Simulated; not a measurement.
# CH3AlFNS: a spread of methods and bases, part 2 of 2

Gaussian basis; the settings change from run to run. Earlier steps stand in the parts before.

**8. LC-wPBE/def2-TZVP**

Options: atoms shaken by 0.08 Å, density fitting with def2-universal-jkfit, relativity set to none, high accuracy.

in.yaml

```yaml
crystal:
  periodic: [false, false, false]
  atoms:
    - {symbol: F, position_ang: [0.062593, 1.541141, 1.795829]}
    - {symbol: C, position_ang: [0.231293, 0.913893, 0.370090]}
    - {symbol: N, position_ang: [1.149874, -0.259498, 0.371871]}
    - {symbol: Al, position_ang: [-0.372603, -0.660394, -0.389463]}
    - {symbol: S, position_ang: [-1.499627, -2.144065, -1.340179]}
    - {symbol: H, position_ang: [0.681506, 1.973072, 0.004515]}
    - {symbol: H, position_ang: [2.093477, -0.131965, 0.704434]}
    - {symbol: H, position_ang: [-2.509096, -1.407798, -1.444508]}
basis:
  gaussian: {orbitals: def2-TZVP, fitting: {mean_field: def2-universal-jkfit}}
hamiltonian: {xc: {name: LC-wPBE}, pseudopotentials: {relativity: none}}
accuracy: high
output: {forces: true}
```

Command:

```sh
$ dft run in.yaml --threads 2 --pin off --events-out ev --progress --plain --max-ram 4352MiB
```

Output:

```text
Functional definition: LC-wPBE
  name "LC-wPBE"
  cite "Vydrov & Scuseria, J. Chem. Phys. 125, 234109 (2006) doi:10.1063/1.2409292"
  cite "Heyd & Scuseria, J. Chem. Phys. 120, 7274 (2004) doi:10.1063/1.1668634"
  cite "Ernzerhof & Perdew, J. Chem. Phys. 109, 3313 (1998) doi:10.1063/1.476928"
  cite "Perdew, Burke & Ernzerhof, Phys. Rev. Lett. 77, 3865 (1996) doi:10.1103/PhysRevLett.77.3865"
  parent pbe
  parameter omega = 0.4/bohr
  exchange = pbe_x_sr(omega) + exact_x_lr(omega)
  correlation = pbe_c
539 factors; integrals over basis functions are off by at most 1.6e0 eV
539 factors; integrals over basis functions are off by at most 1.4e-4 eV
mean field evaluation 1: about -22712.6444 eV, gradient 5.5e1 eV
mean field evaluation 2: about -22712.3988 eV, gradient 5.9e1 eV
mean field evaluation 4: about -22718.4659 eV, gradient 2.2e0 eV
mean field evaluation 8: about -22718.4811 eV, gradient 1.2e-1 eV
mean field evaluation 16: about -22718.4811 eV, gradient 3.2e-5 eV
mean field -22718.48113152 eV, -834.8887824438 hartree, gradient 7.6e-8 eV, S^2 0.000000; 0 other end points of the search recorded, 0 dependent functions left out
the calculation of the forces begins
reference -22718.48113152 eV, -834.8887824438 hartree; 27, 27 occupied and 158, 158 virtual orbitals, 539 factors
Total energy: -22718.48113152 eV, -834.8887824438 hartree
Atom 0 at     0.062593     1.541141     1.795829 Å, force    -0.376404    -1.847898    -1.796588 eV/Å
Atom 1 at     0.231293     0.913893     0.370090 Å, force     3.019011     4.059510     1.931771 eV/Å
Atom 2 at     1.149874    -0.259498     0.371871 Å, force    -1.643288     1.454741    -0.194604 eV/Å
Atom 3 at    -0.372603    -0.660394    -0.389463 Å, force     0.686732    -0.020035     0.662764 eV/Å
Atom 4 at    -1.499627    -2.144065    -1.340179 Å, force     1.869694    -2.367000    -0.168593 eV/Å
Atom 5 at     0.681506     1.973072     0.004515 Å, force    -1.052323    -2.887189    -0.031717 eV/Å
Atom 6 at     2.093477    -0.131965     0.704434 Å, force    -0.102361    -0.128329    -0.142860 eV/Å
Atom 7 at    -2.509096    -1.407798    -1.444508 Å, force    -2.401062     1.736199    -0.260173 eV/Å
Dipole moment:    -0.150342    -0.405361    -0.654469 e Å
```

Run time: 5.5 s. Hardware: 2 threads of AMD EPYC 7B13, shared host.

Largest force 5.415 eV/Å, dipole 3.77 D.

**9. PBE-QIDH/6-31G***

This run has unrestricted orbitals, the search for lower states set to full.

in.yaml

```yaml
crystal:
  periodic: [false, false, false]
  atoms:
    - {symbol: F, position_ang: [0.023133, 1.401600, 1.720484]}
    - {symbol: C, position_ang: [0.355955, 1.039304, 0.415300]}
    - {symbol: N, position_ang: [1.177344, -0.150596, 0.335449]}
    - {symbol: Al, position_ang: [-0.347244, -0.562243, -0.380139]}
    - {symbol: S, position_ang: [-1.466365, -2.187218, -1.270618]}
    - {symbol: H, position_ang: [0.750270, 1.943163, -0.053044]}
    - {symbol: H, position_ang: [2.130766, -0.146440, 0.665275]}
    - {symbol: H, position_ang: [-2.531758, -1.394770, -1.488606]}
basis:
  gaussian: {orbitals: "6-31G*"}
magnetization: {spin_polarized: true, initial_magnetization: 0}
hamiltonian: {xc: {name: PBE-QIDH}}
scf: {lower_state_search: full}
output: {forces: true}
```

Same command.

Output:

```text
Functional definition: PBE-QIDH
  name "PBE-QIDH"
  cite "Brémond, Sancho-García, Pérez-Jiménez & Adamo, J. Chem. Phys. 141, 031101 (2014) doi:10.1063/1.4890314"
  cite "Perdew, Burke & Ernzerhof, Phys. Rev. Lett. 77, 3865 (1996) doi:10.1103/PhysRevLett.77.3865"
  parameter a = 3^(-1/3)
  parameter c = 1/3
  exchange = (1 - a)*pbe_x + a*exact_x
  correlation = (1 - c)*pbe_c + c*(mp2_os + mp2_ss)
838 factors; integrals over basis functions are off by at most 6.9e-4 eV
mean field evaluation 1: about -22693.2960 eV, gradient 2.9e1 eV
mean field evaluation 2: about -22693.3392 eV, gradient 2.9e1 eV
mean field evaluation 4: about -22697.1303 eV, gradient 2.8e0 eV
mean field evaluation 8: about -22697.1787 eV, gradient 7.6e-2 eV
mean field evaluation 16: about -22697.1788 eV, gradient 5.4e-5 eV
mean field -22697.17880262 eV, -834.1059362960 hartree, gradient 6.1e-6 eV, S^2 0.000000; 0 other end points of the search recorded, 0 dependent functions left out
13 core orbitals not correlated: weight in the atoms' cores, before any rotation towards them, 1.000 or more for the frozen orbitals, at most 0.000 for the correlated occupied ones
reference -22697.17881464 eV, -834.1059367377 hartree; 14, 14 occupied and 62, 62 virtual orbitals, 838 factors
second order -19.75884357 eV of doubles, -0.00000000 eV of singles
the calculation of the forces begins
Total energy: -22703.76509583 eV, -834.3479781070 hartree
Atom 0 at     0.023133     1.401600     1.720484 Å, force     0.046588    -0.025090    -0.190502 eV/Å
Atom 1 at     0.355955     1.039304     0.415300 Å, force    -0.038311     0.130686     0.212146 eV/Å
Atom 2 at     1.177344    -0.150596     0.335449 Å, force     0.223079     0.146525     0.033733 eV/Å
Atom 3 at    -0.347244    -0.562243    -0.380139 Å, force    -0.144178    -0.195602    -0.092532 eV/Å
Atom 4 at    -1.466365    -2.187218    -1.270618 Å, force    -0.116872     0.218369     0.001790 eV/Å
Atom 5 at     0.750270     1.943163    -0.053044 Å, force    -0.012586    -0.101836     0.029831 eV/Å
Atom 6 at     2.130766    -0.146440     0.665275 Å, force    -0.026656    -0.024883     0.015871 eV/Å
Atom 7 at    -2.531758    -1.394770    -1.488606 Å, force     0.068937    -0.148171    -0.010336 eV/Å
Dipole moment:    -0.046568    -0.019604    -0.372843 e Å
```

It took 7 s on 2 threads of AMD EPYC 7B13, shared host.

Largest force 0.269 eV/Å, dipole 1.81 D, ⟨S²⟩ 0.000.

**10. PBE0-DH/aug-pcseg-2**

Edit in.yaml of step 9 so:

```diff
@@ -12,6 +12,4 @@
 basis:
-  gaussian: {orbitals: "6-31G*"}
-magnetization: {spin_polarized: true, initial_magnetization: 0}
-hamiltonian: {xc: {name: PBE-QIDH}}
-scf: {lower_state_search: full}
+  gaussian: {orbitals: aug-pcseg-2}
+hamiltonian: {xc: {name: PBE0-DH}}
 output: {forces: true}
```

Launched as before.

Output:

```text
Functional definition: PBE0-DH
  name "PBE0-DH"
  cite "Brémond & Adamo, J. Chem. Phys. 135, 024106 (2011) doi:10.1063/1.3604569"
  cite "Perdew, Burke & Ernzerhof, Phys. Rev. Lett. 77, 3865 (1996) doi:10.1103/PhysRevLett.77.3865"
  parameter a = 1/2
  parameter c = 1/8
  exchange = (1 - a)*pbe_x + a*exact_x
  correlation = (1 - c)*pbe_c + c*(mp2_os + mp2_ss)
1942 factors; integrals over basis functions are off by at most 8.3e-4 eV
mean field evaluation 1: about -22703.7067 eV, gradient 5.8e1 eV
mean field evaluation 2: about -22703.8356 eV, gradient 5.8e1 eV
mean field evaluation 4: about -22710.6228 eV, gradient 8.7e0 eV
mean field evaluation 8: about -22710.8124 eV, gradient 1.1e0 eV
mean field evaluation 16: about -22710.8146 eV, gradient 7.2e-4 eV
mean field -22710.81463615 eV, -834.6070439355 hartree, gradient 5.7e-6 eV, S^2 0.000000; 0 other end points of the search recorded, 0 dependent functions left out
13 core orbitals not correlated: weight in the atoms' cores, before any rotation towards them, 1.000 or more for the frozen orbitals, at most 0.000 for the correlated occupied ones
reference -22710.81467315 eV, -834.6070452952 hartree; 14, 14 occupied and 280, 280 virtual orbitals, 1942 factors
second order -28.79794265 eV of doubles, -0.00000000 eV of singles
the calculation of the forces begins
Total energy: -22714.41441598 eV, -834.7393334042 hartree
Atom 0 at     0.023133     1.401600     1.720484 Å, force     0.062032    -0.068850    -0.195766 eV/Å
Atom 1 at     0.355955     1.039304     0.415300 Å, force    -0.009972     0.047074     0.020606 eV/Å
Atom 2 at     1.177344    -0.150596     0.335449 Å, force     0.029080     0.062747     0.040271 eV/Å
Atom 3 at    -0.347244    -0.562243    -0.380139 Å, force     0.139788     0.036129     0.077884 eV/Å
Atom 4 at    -1.466365    -2.187218    -1.270618 Å, force    -0.066460     0.185324     0.020597 eV/Å
Atom 5 at     0.750270     1.943163    -0.053044 Å, force    -0.056112    -0.171111     0.094131 eV/Å
Atom 6 at     2.130766    -0.146440     0.665275 Å, force    -0.204105     0.001026    -0.076421 eV/Å
Atom 7 at    -2.531758    -1.394770    -1.488606 Å, force     0.105748    -0.092339     0.018699 eV/Å
Dipole moment:    -0.083072    -0.178850    -0.451384 e Å
```

It took 39 s on 2 threads of AMD EPYC 7B13, shared host; peak memory 1.3 GiB.

Largest force 0.218 eV/Å, dipole 2.37 D.

**11. The runs in one table**

| level | charge | multiplicity | geometry | functions | energy (eV) | time |
| --- | --- | --- | --- | --- | --- | --- |
| PBE/pcseg-2 | 0 | 1 | relaxed | 200 | -22714.646 | 3.1 s |
| HSE06/STO-3G | 0 | 1 | relaxed | 36 | -22441.120 | 0.55 s |
| revPBE/6-31G* | 0 | 3 | relaxed | 89 | -22715.489 | 0.95 s |
| PBE/6-31++G** | 0 | 1 | relaxed, point charge | 121 | -22710.920 | 1.6 s |
| PBE0/x2c-TZVPPall | 0 | 1 | relaxed | 219 | -22760.982 | 20 s |
| revPBE0/def2-TZVP | 0 | 1 | relaxed | 185 | -22722.660 | 3.7 s |
| LC-wPBE/def2-TZVP | 0 | 1 | shaken | 185 | -22718.481 | 5.5 s |
| PBE-QIDH/6-31G* | 0 | 1 | relaxed | 89 | -22703.765 | 7 s |
| PBE0-DH/aug-pcseg-2 | 0 | 1 | relaxed | 307 | -22714.414 | 39 s |

**12. Outcome**

What follows sums up all 2 parts.

| quantity | value |
| --- | --- |
| runs | 9 |
| quickest | HSE06/STO-3G, 0.55 s |
| slowest | PBE0-DH/aug-pcseg-2, 39 s |
| spread of total energies, same state and geometry | 319.9 eV |
| dipole, same state and geometry | 1.81 to 2.37 D |

Run time spans a factor of 70, from HSE06/STO-3G to PBE0-DH/aug-pcseg-2. The jobs differ in tasks and options as well as level. Total energies at one charge and spin differ by 320 eV between levels, so only differences within one level mean anything. Some of these runs are scalar-relativistic and others not, which shifts the totals of all-electron atoms past neon by eV; core potentials, where a basis has them, take the core out of the total altogether. At the PBE0-D4/def2-TZVP geometry and in the same state, runs without warnings or point charges leave forces up to 0.70 eV/Å (PBE/pcseg-2), against 5.4 eV/Å where the atoms were moved. At that geometry and state the dipole changes by 31 % between the lowest and highest value.
